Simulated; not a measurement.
# SrHI: one candidate structure

Where does SrHI go from the start given, structure reported for this formula (P4/nmm, No. 129)?

Method: DFT PBE, scalar-relativistic, plane waves, PAW.

**1. The starting structure**

The structure is tetragonal, space group P4/nmm (No. 129). The conventional cell has a = 4.371 Å, b = 4.371 Å, c = 8.450 Å, α = 90.00°, β = 90.00°, γ = 90.00°. Around Sr (site symmetry 4mm) lie 4 H at 2.76 Å and 4 I at 3.20 Å. H (site symmetry -4m2) is surrounded by 4 Sr at 2.76 Å. I (site symmetry 4mm) has 4 Sr at 3.20 Å in its first shell of neighbours.

As a file:

```
Sr H I
1.0
     4.37100    0.00000    0.00000
     0.00000    4.37100    0.00000
     0.00000    0.00000    8.45000
Sr H I
2 2 2
Direct
  0.00000 0.50000 0.20000
  0.50000 0.00000 0.80000
  0.00000 0.00000 0.00000
  0.50000 0.50000 0.00000
  0.00000 0.50000 0.70000
  0.50000 0.00000 0.30000
```

**2. Quick check of gap, pressure and forces**

File input.yaml:

```yaml
crystal:
  lattice:
    - [4.371, 0.0, 0.0]
    - [0.0, 4.371, 0.0]
    - [0.0, 0.0, 8.45]
  atoms:
    - { symbol: Sr, position: [0.0, 0.5, 0.2] }
    - { symbol: Sr, position: [0.5, 0.0, 0.8] }
    - { symbol: H, position: [0.0, 0.0, 0.0] }
    - { symbol: H, position: [0.5, 0.5, 0.0] }
    - { symbol: I, position: [0.0, 0.5, 0.7] }
    - { symbol: I, position: [0.5, 0.0, 0.3] }
basis:
  ecutwfc: 420
kpoints:
  mp_grid: { grid: [4, 4, 2] }
hamiltonian:
  xc: pbe
scf:
  occupations: { method: gaussian, width: 0.1 }
  lower_state_search: "off"
output:
  forces: true
  stress: true
  eigenvalues: true
```

Command:

```
dft run input.yaml --threads 1 --pin off --max-ram 2560MiB --backend cpu --events-out ev --progress --plain --runs-dir out
```

Log, cut to the lines that bear on the results:

```text
Warning: RAYON_NUM_THREADS=1 ignored (pool sized by the plan → 1); use --threads N
[...]
Pseudopotentials: kind: paw
Pseudopotential: Sr, paw, valence charge 10, recommended cutoff 420 eV (normal), Sr.paw
Pseudopotential: H, paw, valence charge 1, recommended cutoff 420 eV (normal), H.paw
Pseudopotential: I, paw, valence charge 17, recommended cutoff 420 eV (normal), I.paw
Functional definition: PBE
[...]
Crystal: 6 atoms, lattice volume = 161.443 Å³
Basis set: ecut = 420 eV, 3189 PW (Γ), exchange–correlation on 60×60×120 points (8 copies of the dense FFT grid, shifted against one another)
Bands: 34, of which v1, the nominal top of the filled ones, is band 28 counted from 1 (27 counted from 0)
Symmetry: 16 space group operations
[...]
SCF converged after 6 iterations
Free energy (F): -22151.974940 eV
[...]
E sigma→0 (E₀):  -22151.974940 eV
Fermi energy:    7.039941 eV
[...]
--- Forces (eV/Å), atoms counted from 1 ---
  atom   1  Sr     0.00000000     0.00000000    -1.76213413
  atom   2  Sr     0.00000000     0.00000000     1.76213413
  atom   3  H      0.00000000     0.00000000     0.00000000
  atom   4  H      0.00000000     0.00000000    -0.00000000
  atom   5  I     -0.00000000     0.00000000    -1.09346322
  atom   6  I     -0.00000000     0.00000000     1.09346322
[...]
--- Stress (GPa, compression-positive) ---
        2.710867       0.000000       0.000000
        0.000000       2.710867       0.000000
        0.000000       0.000000      -1.689770
  P = ⅓ Tr σ = 1.2440 GPa (12.440 kbar)
--- Band table (eV; the first three rows and the last of 12) ---
[...]
```

Wall time 4.6 s (1 thread of Arm Neoverse V2, shared host); peak memory 0.38 GiB.

Read-out: pressure 1.2 GPa, largest force 1.76 eV/Å, gap on this mesh 2.21 eV. With stress or forces this large, a rough relaxation on a coarse mesh goes ahead of the careful one.

(Part 1 of 4 ends here.)
